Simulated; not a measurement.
**Be4FeGe: magnetic order and moments**

Aim, for Be4FeGe: make a base run at the listed cell, then find which magnetic order is lowest, then follow the energy without spin against volume.

Computed with an electronic-structure code (DFT PBEsol, scalar-relativistic, plane waves, PAW, unless a step's input says otherwise).

## (1) The structure to begin with

Symmetry: F-43m, No. 216, cubic system. Conventional cell: a = 5.975 Å, b = 5.975 Å, c = 5.975 Å, α = 90.00°, β = 90.00°, γ = 90.00°. Be (site symmetry 3m) has 6 Be at 2.09 to 2.13 Å as nearest neighbours. Fe (site symmetry -43m) is surrounded by 12 Be at 2.48 Å and 4 Ge at 2.59 Å. Ge (site symmetry -43m) has 12 Be at 2.48 Å and 4 Fe at 2.59 Å as nearest neighbours.

Structure file:

```cif
data_structure
_symmetry_space_group_name_H-M 'F-43m'
_symmetry_Int_Tables_number 216
_cell_length_a 5.9755
_cell_length_b 5.9755
_cell_length_c 5.9755
_cell_angle_alpha 90.000
_cell_angle_beta 90.000
_cell_angle_gamma 90.000
_cell_volume 213.36
loop_
_atom_site_label
_atom_site_type_symbol
_atom_site_symmetry_multiplicity
_atom_site_Wyckoff_symbol
_atom_site_fract_x
_atom_site_fract_y
_atom_site_fract_z
_atom_site_occupancy
Be1 Be 16 e 0.37615 0.12385 0.87615 1
Fe1 Fe 4 c 0.25000 0.25000 0.25000 1
Ge1 Ge 4 a 0.00000 0.00000 0.00000 1
```

Source of the structure: the Materials Project (structure only). It is taken as it stands there.

## (2) Quick check of gap, pressure and forces

Input file input.yaml:

```yaml
crystal:
  lattice:
    - [0.0, 2.987728, 2.987728]
    - [2.987728, 0.0, 2.987728]
    - [2.987728, 2.987728, 0.0]
  atoms:
    - { symbol: Be, position: [0.37615033, 0.37615033, 0.37615033] }
    - { symbol: Be, position: [0.871549, 0.37615033, 0.37615033] }
    - { symbol: Be, position: [0.37615033, 0.37615033, 0.871549] }
    - { symbol: Be, position: [0.37615033, 0.871549, 0.37615033] }
    - { symbol: Fe, position: [0.75, 0.75, 0.75], spin: 4.0 }
    - { symbol: Ge, position: [0.0, 0.0, 0.0] }
basis:
  ecutwfc: 420
kpoints:
  mp_grid: { grid: [6, 6, 6] }
hamiltonian:
  xc: pbesol
scf:
  occupations: { method: gaussian, width: 0.1 }
output:
  forces: true
  stress: true
  eigenvalues: true
  populations: true
magnetization:
  spin_polarized: true
```

Started as:

```
> dft run input.yaml --threads 1 --pin off --max-ram 2560MiB --backend cpu --events-out ev --progress --plain --runs-dir out
```

Standard output:

```text
Warning: RAYON_NUM_THREADS=1 ignored (pool sized by the plan → 1); use --threads N
Engine: dft, aarch64-unknown-linux-gnu
Pseudopotentials: kind: paw
Pseudopotential: Be, paw, valence charge 2, recommended cutoff 420 eV (normal), Be.paw
Pseudopotential: Fe, paw, valence charge 16, recommended cutoff 420 eV (normal), Fe.paw
Pseudopotential: Ge, paw, valence charge 14, recommended cutoff 420 eV (normal), Ge.paw
Functional definition: PBEsol
  exchange = pbesol_x
  correlation = pbesol_c
Crystal: 6 atoms, lattice volume = 53.340 Å³
Basis set: ecut = 420 eV, 1037 PW (Γ), exchange–correlation on 60×60×60 points (8 copies of the dense FFT grid, shifted against one another)
Bands: 27, of which v1, the nominal top of the filled ones, is band 19 counted from 1 (18 counted from 0)
Symmetry: 24 space group operations
Space group: F-43m (ITA 216), of the structure as read, at distance tolerance 3.8e-5 Å
Magnetic group: BNS 216.74 (UNI 1576), of the structure as read, at distance tolerance 3.8e-5 Å
k-points: 16 of 216 (time reversal used)
Non-local potential: Be, projectors of the file, l = 0: 2, l = 1: 2, l = 2: 1
Non-local potential: Fe, projectors of the file, l = 0: 3, l = 1: 2, l = 2: 3, l = 3: 1
Non-local potential: Ge, projectors of the file, l = 0: 2, l = 1: 2, l = 2: 3, l = 3: 1
PAW form: soft (Blöchl's): semilocal exchange-correlation on the pseudo side does not see the compensation charge
PAW frozen core: Be, regenerated for the run's functional, and the local potential with it (the file was generated under x = pbe(κ = 0.804, μ = 0.2195149727645171), c = pbe(β = 0.06672455060314922))
PAW frozen core: Fe, regenerated for the run's functional, and the local potential with it (the file was generated under x = pbe(κ = 0.804, μ = 0.2195149727645171), c = pbe(β = 0.06672455060314922))
PAW frozen core: Ge, regenerated for the run's functional, and the local potential with it (the file was generated under x = pbe(κ = 0.804, μ = 0.2195149727645171), c = pbe(β = 0.06672455060314922))
PAW one-centre angular grid: Be, 110 points (default); XC on 64 Gauss nodes
PAW one-centre angular grid: Fe, 590 points (default); XC on 64 Gauss nodes
PAW one-centre angular grid: Ge, 590 points (default); XC on 64 Gauss nodes
Initial density: superposition of atomic densities (chi_scale 0.1, normalization cell)
Starting moments: Σ|m| = 4 μB on 1 of 6 sites
Initial wavefunctions: pseudopotential atomic-orbital guess
Functional: x = pbesol(κ = 0.804, μ = 0.12345679012345678), c = pbesol(β = 0.046)
SCF iter   1: F=—  HF=-9067.769381 eV  |F-HF|=—  |Δ(HF+E_count)|=         —  Δρ=2.33e-1 (↑2.33e-1 ↓1.31e-1)  dr2=7.18e0  dr2_m=1.58e1  M=0.136 μB ∫|m|=0.753 μB  β_m=0.30  ethr=3.10e-3  ⟨swp⟩=6.4  Hψ=4012  notcnv=0
Mixer restart at iter 1: flushing history
preconditioner: auto → none  [insulator: Δε(μ)=0.190 eV  Ē_g=14.765 eV  σ=0.100 eV  W_gap=0.70  n_scr=14 (ndim 8)  ℏωp=27.8 eV  f_vac=0.000  D(μ)=0.79/eV (n_scr^D=0)  ε∞_Penn≈4.6]
SCF iter   2: F=—  HF=-9063.723018 eV  |F-HF|=—  |Δ(HF+E_count)|=    4.05e0  Δρ=1.71e-1 (↑9.45e-2 ↓1.71e-1)  dr2=3.78e0  dr2_m=8.50e0  M=0.098 μB ∫|m|=0.579 μB  β_m=0.42  ethr=3.10e-3  ⟨swp⟩=3.4  Hψ=2092  notcnv=0  defer=70
preconditioner: auto → Kerker (q_TF=auto, 2.578 Å⁻¹)  [metal: Δε(μ)=0.083 eV  Ē_g=15.231 eV  σ=0.100 eV  W_gap=0.40  n_scr=14 (ndim 8)  ℏωp=27.8 eV  f_vac=0.000  D(μ)=0.73/eV (n_scr^D=0)]
spin=Collinear: Kerker preconditioning applied to the charge; magnetization (m = ρ↑ − ρ↓) channel mixes plain (no charge-response kernel on spin).
SCF iter   3: F=—  HF=-9064.580320 eV  |F-HF|=—  |Δ(HF+E_count)|=   8.57e-1  Δρ=8.56e-2 (↑8.56e-2 ↓8.15e-2)  dr2=3.55e-1  dr2_m=3.35e0  M=0.091 μB ∫|m|=0.442 μB  β_m=0.67  ethr=3.10e-3  ⟨swp⟩=2.6  Hψ=1928  notcnv=0  defer=70
SCF iter   4: F=—  HF=-9064.575763 eV  |F-HF|=—  |Δ(HF+E_count)|=   4.56e-3  Δρ=2.56e-2 (↑1.17e-2 ↓2.56e-2)  dr2=1.03e0  dr2_m=2.58e-2  M=0.003 μB ∫|m|=0.103 μB  β_m=0.65  ethr=9.35e-4  ⟨swp⟩=2.6  Hψ=1743  notcnv=0  defer=70
SCF iter   5: F=—  HF=-9064.405928 eV  |F-HF|=—  |Δ(HF+E_count)|=   1.70e-1  Δρ=7.77e-3 (↑7.77e-3 ↓6.76e-3)  dr2=6.64e-2  dr2_m=2.49e-4  M=-0.006 μB ∫|m|=0.034 μB  β_m=0.72  ethr=9.35e-4  ⟨swp⟩=2.9  Hψ=1609  notcnv=0  defer=70
SCF iter   6: F=—  HF=-9064.433397 eV  |F-HF|=—  |Δ(HF+E_count)|=   2.75e-2  Δρ=6.34e-3 (↑6.34e-3 ↓5.79e-3)  dr2=6.05e-2  dr2_m=6.20e-5  M=-0.002 μB ∫|m|=0.018 μB  β_m=0.86  ethr=1.75e-4  ⟨swp⟩=2.1  Hψ=1749  notcnv=0  defer=70
SCF iter   7: F=—  HF=-9064.443786 eV  |F-HF|=—  |Δ(HF+E_count)|=   1.04e-2  Δρ=8.38e-4 (↑8.38e-4 ↓3.87e-4)  dr2=1.08e-3  dr2_m=4.71e-5  M=0.000 μB ∫|m|=0.006 μB  β_m=0.93  ethr=1.59e-4  ⟨swp⟩=2.0  Hψ=1201  notcnv=0  defer=70
SCF iter   8: F=—  HF=-9064.443815 eV  |F-HF|=—  |Δ(HF+E_count)|=   2.93e-5  Δρ=6.03e-4 (↑6.03e-4 ↓5.28e-4)  dr2=6.59e-4  dr2_m=8.62e-7  M=-0.000 μB ∫|m|=0.002 μB  β_m=0.97  ethr=2.84e-6  ⟨swp⟩=2.5  Hψ=1345  notcnv=0  defer=70
SCF iter   9: F=—  HF=-9064.443818 eV  |F-HF|=—  |Δ(HF+E_count)|=   2.94e-6  Δρ=2.27e-5 (↑1.58e-5 ↓2.27e-5)  dr2=9.73e-7  dr2_m=1.24e-8  M=-0.000 μB ∫|m|=0.000 μB  β_m=0.98  ethr=1.74e-6  ⟨swp⟩=2.0  Hψ=1011  notcnv=0  defer=70
SCF iter  10: F=—  HF=-9064.443819 eV  |F-HF|=—  |Δ(HF+E_count)|=   7.19e-7  Δρ=2.37e-5 (↑1.94e-5 ↓2.37e-5)  dr2=1.06e-6  dr2_m=2.36e-9  M=-0.000 μB ∫|m|=0.000 μB  β_m=0.99  ethr=2.56e-9  ⟨swp⟩=2.0  Hψ=1428  notcnv=0  defer=70
SCF iter  11: F=—  HF=-9064.443819 eV  |F-HF|=—  |Δ(HF+E_count)|=   9.09e-8  Δρ=9.07e-6 (↑7.98e-6 ↓9.07e-6)  dr2=1.46e-7  dr2_m=1.58e-10  M=-0.000 μB ∫|m|=0.000 μB  β_m=0.91  ethr=2.56e-9  ⟨swp⟩=1.8  Hψ=926  notcnv=0  defer=70
SCF iter  12: F=—  HF=-9064.443819 eV  |F-HF|=—  |Δ(HF+E_count)|=   1.35e-8  Δρ=3.62e-6 (↑3.62e-6 ↓3.19e-6)  dr2=2.66e-8  dr2_m=2.38e-11  M=-0.000 μB ∫|m|=0.000 μB  β_m=0.74  ethr=3.85e-10  ⟨swp⟩=2.0  Hψ=1037  notcnv=0  defer=70
SCF iter  13: F=-9064.443819 eV  HF=-9064.443819 eV  |F-HF|=8.73e-9  |Δ(HF+E_count)|=   2.68e-9  Δρ=2.04e-6 (↑2.04e-6 ↓1.92e-6)  dr2=9.10e-9  dr2_m=2.06e-12  M=0.000 μB ∫|m|=0.000 μB  ethr=6.99e-11  ⟨swp⟩=7.2  Hψ=3481  notcnv=0
SCF 1 converged in 13 iterations: F = -9064.443819 eV  dr2 = 9.10e-9
WARN: the starting moments were not kept: the SCF closed with an absolute magnetisation of 3.0e-6 μB, where they sum to 4 μB in size (1 site). That is at most 0.1 of that sum. Measured as dr2_m measures the in/out step, that magnetisation stands 5.6e-12 eV from none, at or under the dr2_threshold of 1.0e-7 eV: it is no larger than a step whose dr2_m would equal this threshold. The system may hold no moment; this SCF shows only that its start led to no more than that. To try another start: raise the starting moments (crystal.atoms[].spin, magnetization.per_species, magnetization.initial_magnetization, or on a non-collinear deck that types none of these the spinor_matrix: blocks that start its atoms; where the total moment is fixed, keep their sum and leave initial_magnetization as it is; typed ones take the place of any that the run laid by itself, positive ones on a crystal's lanthanoids without a Hubbard term where scf.initial_density.shell_occupations: [] is typed) or, if the notice of its spin-set hold's release reads "site moments contracting" or "site moments show no strong build", lengthen the hold (scf.mixing.spin_hold: { on: { confirm: 4 } }). Each may lead to a state that holds a moment. A second SCF, from the converged charge density, with the starting moments and any scf.initial_density.shell_occupations laid on it anew, would have followed, and was not run: the deck does not ask for one (magnetization.retry_lost_moments is false, the default). To let it run, set magnetization.retry_lost_moments: true and run the deck again, where that key's refused combinations let it; where memory then withholds it, that run's warning says so.
SCF converged after 13 iterations
Magnetization: 0.0000 μB (19.0000 up, 19.0000 down)
Absolute magnetization: 0.0000 μB (∫|ρ↑−ρ↓|, with the PAW one-centre terms)
Spin contamination: 0.0000 ħ² per cell (⟨S²⟩ above its minimum at these occupations)
Per-site moments (μB) at R_I (Å): [(-1.2761446442750844e-7, 0.8634453285163057), (-1.2761446425557658e-7, 0.8634453285163057), (-1.2761446424645438e-7, 0.8634453285163057), (-1.2761446434610852e-7, 0.8634453285163057), (1.6247545119072535e-6, 1.0210399798720438), (-1.394798628875066e-7, 1.022749787244442)]
Free energy (F): -9064.443819 eV
Harris-Foulkes:  -9064.443819 eV  (|F-HF|=8.73e-9)
Internal energy: -9064.435383 eV  (E = F + TS)
E sigma→0 (E₀):  -9064.439601 eV
Entropy (-TS):   -0.008436 eV (-1.406 meV/atom)
Fermi energy:    12.558082 eV
--- Per-component energies (eV) ---
  E_band       = -333.721896
  E_kinetic    = 557.184834
  E_local      = -5227.908964  (includes V_loc(G=0)·N_el)
  E_nonlocal   = 655.854544
  E_hartree    = 2302.322343
  E_xc         = -274.939288
  E_vxc        = -305.209195  (∫ρ·V_xc dr)
  E_paw        = -3543.986611  (= ΣΔE_a)
  E_vpaw       = -618.295673  (= ΣTr[D̂ρ^β])
  E_aug_tail   = 0.001122  (compensation charges beyond the density's cutoff)
  E_ewald      = -3534.098626
  E_core_change = 1.135263  (= ΣΔE_core)
  E_smearing   = -0.008436  (= −TS)
  E_closure    = -0.000000  (closes the sum)
  Σ components = -9064.443819   (vs F -9064.443819, Δ=0.00e0)
--- Forces (eV/Å), atoms counted from 1 ---
  atom   1  Be     0.00276257     0.00276257     0.00276257
  atom   2  Be     0.00276257    -0.00276257    -0.00276257
  atom   3  Be    -0.00276257    -0.00276257     0.00276257
  atom   4  Be    -0.00276257     0.00276257    -0.00276257
  atom   5  Fe    -0.00000000     0.00000000     0.00000000
  atom   6  Ge    -0.00000000    -0.00000000     0.00000000
  max |Σ_I F_I| component: 1.52e-16 eV/Å
--- Stress (GPa, compression-positive) ---
       -3.702170       0.000000      -0.000000
        0.000000      -3.702170       0.000000
       -0.000000       0.000000      -3.702170
  P = ⅓ Tr σ = -3.7022 GPa (-37.022 kbar)
--- Band table (eV; the first three rows and the last of 32) ---
  k-point 0 ↑: bands = ["-73.4390", "-39.6587", "-39.6587", "-39.6587", "-12.2402", "-12.2402", "-12.2400", "-12.2400", "-12.2400", "-0.0658", "8.4109", "8.4109", "8.4109", "8.7032", "10.5783", "10.5783", "12.0551", "12.5966", "12.5966", "12.5966", "14.7570", "14.7570", "14.7570", "16.7106", "16.7106", "18.2670", "18.2670"]
  k-point 1 ↑: bands = ["-73.4390", "-39.6589", "-39.6587", "-39.6587", "-12.2403", "-12.2403", "-12.2399", "-12.2391", "-12.2391", "0.2043", "7.0174", "8.4173", "8.4173", "8.9137", "10.5498", "10.5498", "11.9990", "12.4446", "12.4446", "12.5710", "14.5520", "14.5520", "15.9018", "16.8251", "16.8251", "18.4694", "19.4106"]
  k-point 2 ↑: bands = ["-73.4390", "-39.6593", "-39.6588", "-39.6588", "-12.2404", "-12.2404", "-12.2397", "-12.2370", "-12.2370", "0.9475", "5.0775", "8.4267", "8.4267", "8.7875", "10.6013", "10.6013", "11.1752", "11.8752", "11.8752", "13.5969", "14.5468", "14.5468", "17.0092", "17.5595", "17.5595", "20.2370", "21.3362"]
  k-point 15 ↓: bands = ["-73.4389", "-39.6595", "-39.6592", "-39.6591", "-12.2412", "-12.2402", "-12.2374", "-12.2368", "-12.2346", "2.3570", "4.8277", "5.8642", "6.2012", "8.9805", "10.5098", "11.2610", "11.4549", "11.5985", "12.4644", "13.3369", "15.5222", "16.2663", "17.9412", "19.0052", "20.0226", "21.3051", "21.8343"]
--- Löwdin populations: 6 sites ---
  site symbol       q [e]    m [muB]
     0     Be      0.9584    -0.0000
     1     Be      0.9584    -0.0000
     2     Be      0.9584    -0.0000
     3     Be      0.9584    -0.0000
     4     Fe     16.2982     0.0000
     5     Ge     15.2125    -0.0000
  spilling = 0.069891 (of n_electrons = 38.000000)
```

It took 8.7 s on 1 thread of Arm Neoverse V2, shared host; peak memory 0.36 GiB.

By site:

| atom | Löwdin electrons |
| --- | --- |
| Be1 | 0.96 |
| Be2 | 0.96 |
| Be3 | 0.96 |
| Be4 | 0.96 |
| Fe5 | 16.30 |
| Ge6 | 15.21 |

The Löwdin counts miss 2.66 of the 38 electrons, which the atomic orbitals do not span, so they are no charges.

The probe gives pressure -3.7 GPa, largest force 0.00 eV/Å, gap on this mesh none (metal). By this gap the next run takes a mesh of 10×10×10.

## (3) The base run, for reference

input.yaml, as its differences from that of step 2:

```diff
@@ -10,3 +10,3 @@
     - { symbol: Be, position: [0.37615033, 0.871549, 0.37615033] }
-    - { symbol: Fe, position: [0.75, 0.75, 0.75], spin: 4.0 }
+    - { symbol: Fe, position: [0.75, 0.75, 0.75] }
     - { symbol: Ge, position: [0.0, 0.0, 0.0] }
@@ -15,3 +15,3 @@
 kpoints:
-  mp_grid: { grid: [6, 6, 6] }
+  mp_grid: { grid: [10, 10, 10] }
 hamiltonian:
@@ -25,3 +25,5 @@
   populations: true
-magnetization:
-  spin_polarized: true
+  write_density: true
+  write_potential: true
+  elf: true
+  volumetric_format: npy
```

Started as:

```
> dft run input.yaml --threads 1 --pin off --max-ram 2560MiB --backend cpu --events-out ev --progress --plain --runs-dir out
```

Standard output (excerpt; [...] marks lines left out):

```text
Warning: RAYON_NUM_THREADS=1 ignored (pool sized by the plan → 1); use --threads N
[...]
[... 5 set-up lines as earlier in the session ...]
[...]
Crystal: 6 atoms, lattice volume = 53.340 Å³
Basis set: ecut = 420 eV, 1037 PW (Γ), exchange–correlation on 60×60×60 points (8 copies of the dense FFT grid, shifted against one another)
Bands: 25, of which v1, the nominal top of the filled ones, is band 19 counted from 1 (18 counted from 0)
[... 2 set-up lines as earlier in the session ...]
k-points: 47 of 1000 (time reversal used)
[...]
E sigma→0 (E₀):  -9064.446180 eV
Entropy (-TS):   -0.004502 eV (-0.750 meV/atom)
Fermi energy:    12.602252 eV
[...]
--- Forces (eV/Å), atoms counted from 1 ---
  atom   1  Be    -0.00274632    -0.00274632    -0.00274632
  atom   2  Be    -0.00274632     0.00274632     0.00274632
  atom   3  Be     0.00274632     0.00274632    -0.00274632
  atom   4  Be     0.00274632    -0.00274632     0.00274632
  atom   5  Fe    -0.00000000     0.00000000    -0.00000000
  atom   6  Ge    -0.00000000     0.00000000     0.00000000
[...]
--- Stress (GPa, compression-positive) ---
       -3.770749       0.000000      -0.000000
        0.000000      -3.770749       0.000000
       -0.000000       0.000000      -3.770749
  P = ⅓ Tr σ = -3.7707 GPa (-37.707 kbar)
--- Band table (eV; the first three rows and the last of 47) ---
[... band rows left out ...]
[...]
--- Löwdin populations: 6 sites ---
  site symbol       q [e]
     0     Be      0.9588
     1     Be      0.9588
     2     Be      0.9588
     3     Be      0.9588
     4     Fe     16.3025
     5     Ge     15.2126
  spilling = 0.069732 (of n_electrons = 38.000000)
```

Run time: 8.8 s. Hardware: 1 thread of Arm Neoverse V2, shared host; peak memory 0.38 GiB.

By site:

| atom | Löwdin electrons |
| --- | --- |
| Be1 | 0.96 |
| Be2 | 0.96 |
| Be3 | 0.96 |
| Be4 | 0.96 |
| Fe5 | 16.30 |
| Ge6 | 15.21 |

The Löwdin counts miss 2.65 of the 38 electrons, which the atomic orbitals do not span, so they are no charges.

The maps below are laid out on this run's own conventional cell (a, b, c = 5.975, 5.975, 5.975 Å).

Density in a lattice plane of the grid's cell (edges 5.98 and 5.98 Å, at 0.124 of the third edge), which holds Be.

Ten even steps from '0' (0.09 e/Å³) to '9' (1.56 e/Å³):
```
432111110011111111111123
221111100001111111111122
111111110001111112222111
111111111001111124642111
111111111111111237973211
110011111111111124642111
110001111111111122221111
110000111112222111111111
111001111123432111111111
111111111234643211111111
111111111123432111110011
111111111122221111100001
111112222111111111110001
111124642111111111111001
111237973211111111111111
111124642111110011111111
111122221111110001111111
222111111111110000111112
432111111111111001111123
643211111111111111111234
```
Columns run along the first of these edges and rows up along the second, over one cell in 24 and 20 even steps from the bottom left corner. Atoms in the plane (fractional): Be at (0.38, 0.88), Be at (0.88, 0.38), Be at (0.12, 0.62), Be at (0.62, 0.12).

ELF in the same plane.

Ten even steps from '0' (0.00) to '9' (0.68):
```
445566531125899986666655
555566510002799764345665
666667620002687532223466
666678862114775323322356
665579997556664223432246
741126887666665322332357
620002676666666432223578
720001566555556654346799
852113566554455666668999
987767666554445566676778
899986666655445566531125
799764345665555566510002
687532223466666667620002
775323322356666678862114
664223432246665579997556
665322332357741126887666
666432223578620002676666
556654346799720001566555
455666668999852113566554
445566676778987767666554
```
Columns run along the first of these edges and rows up along the second, over one cell in 24 and 20 even steps from the bottom left corner. Atoms in the plane (fractional): Be at (0.38, 0.88), Be at (0.88, 0.38), Be at (0.12, 0.62), Be at (0.62, 0.12).

Both are smooth fields of the valence electrons: close to the nuclei they are not physical.

The highest ELF values outside the cores: 0.86 between the atoms, 1.3 Å from Be; 0.47 beside Ge, off the lines to its neighbours, 1.3 Å from Ge.

Read-out: -1510.7410 eV/atom at zero smearing, pressure -3.77 GPa, largest force 0.005 eV/Å and no gap on the mesh.

## (4) Start: large parallel starting moments

Input file input.yaml:

```yaml
crystal:
  lattice:
    - [0.0, 2.987728, 2.987728]
    - [2.987728, 0.0, 2.987728]
    - [2.987728, 2.987728, 0.0]
  atoms:
    - { symbol: Be, position: [0.3761503325, 0.3761503325, 0.3761503325] }
    - { symbol: Be, position: [0.8715490025, 0.3761503325, 0.3761503325] }
    - { symbol: Be, position: [0.3761503325, 0.3761503325, 0.8715490025] }
    - { symbol: Be, position: [0.3761503325, 0.8715490025, 0.3761503325] }
    - { symbol: Fe, position: [0.75, 0.75, 0.75], spin: 5.0 }
    - { symbol: Ge, position: [0.0, 0.0, 0.0] }
basis:
  ecutwfc: 420
kpoints:
  mp_grid: { grid: [10, 10, 10] }
hamiltonian:
  xc: pbesol
scf:
  occupations: { method: gaussian, width: 0.1 }
  lower_state_search: "off"
output:
  forces: true
  stress: true
  eigenvalues: true
  populations: true
magnetization:
  spin_polarized: true
```

Started as:

```
> dft run input.yaml --threads 1 --pin off --max-ram 2560MiB --backend cpu --events-out ev --progress --plain --runs-dir out
```

Standard output (excerpt; [...] marks lines left out):

```text
Warning: RAYON_NUM_THREADS=1 ignored (pool sized by the plan → 1); use --threads N
[...]
[... 5 set-up lines as earlier in the session ...]
[...]
Crystal: 6 atoms, lattice volume = 53.340 Å³
Basis set: ecut = 420 eV, 1037 PW (Γ), exchange–correlation on 60×60×60 points (8 copies of the dense FFT grid, shifted against one another)
Bands: 28, of which v1, the nominal top of the filled ones, is band 19 counted from 1 (18 counted from 0)
[... 2 set-up lines as earlier in the session ...]
Magnetic group: BNS 216.74 (UNI 1576), of the structure as read, at distance tolerance 3.8e-5 Å
k-points: 47 of 1000 (time reversal used)
[...]
Starting moments: Σ|m| = 5 μB on 1 of 6 sites
[...]
WARN: the starting moments were not kept: the SCF closed with an absolute magnetisation of 3.3e-6 μB, where they sum to 5 μB in size (1 site). That is at most 0.1 of that sum. Measured as dr2_m measures the in/out step, that magnetisation stands 1.0e-12 eV from none, at or under the [...]
Free energy (F): -9064.448431 eV
[...]
E sigma→0 (E₀):  -9064.446181 eV
Entropy (-TS):   -0.004501 eV (-0.750 meV/atom)
Fermi energy:    12.602227 eV
[...]
--- Forces (eV/Å), atoms counted from 1 ---
  atom   1  Be    -0.00274216    -0.00274216    -0.00274216
  atom   2  Be    -0.00274216     0.00274216     0.00274216
  atom   3  Be     0.00274216     0.00274216    -0.00274216
  atom   4  Be     0.00274216    -0.00274216     0.00274216
  atom   5  Fe    -0.00000000     0.00000000     0.00000000
  atom   6  Ge    -0.00000000     0.00000000    -0.00000000
[...]
--- Stress (GPa, compression-positive) ---
       -3.770358       0.000000      -0.000000
        0.000000      -3.770358       0.000000
       -0.000000       0.000000      -3.770358
  P = ⅓ Tr σ = -3.7704 GPa (-37.704 kbar)
--- Band table (eV; the first three rows and the last of 94) ---
[...]
--- Löwdin populations: 6 sites ---
  site symbol       q [e]    m [muB]
     0     Be      0.9588    -0.0000
     1     Be      0.9588    -0.0000
     2     Be      0.9588    -0.0000
     3     Be      0.9588    -0.0000
     4     Fe     16.3026    -0.0000
     5     Ge     15.2126     0.0000
  spilling = 0.069731 (of n_electrons = 38.000000)
```

Run time: 34 s. Hardware: 1 thread of Arm Neoverse V2, shared host; peak memory 0.42 GiB.

Result: -1510.7410 eV/atom at zero smearing, pressure -3.77 GPa, largest force 0.005 eV/Å and no gap on the mesh. The moments have vanished. The log warns that the starting moments were lost.

[end of part 1 of 2]
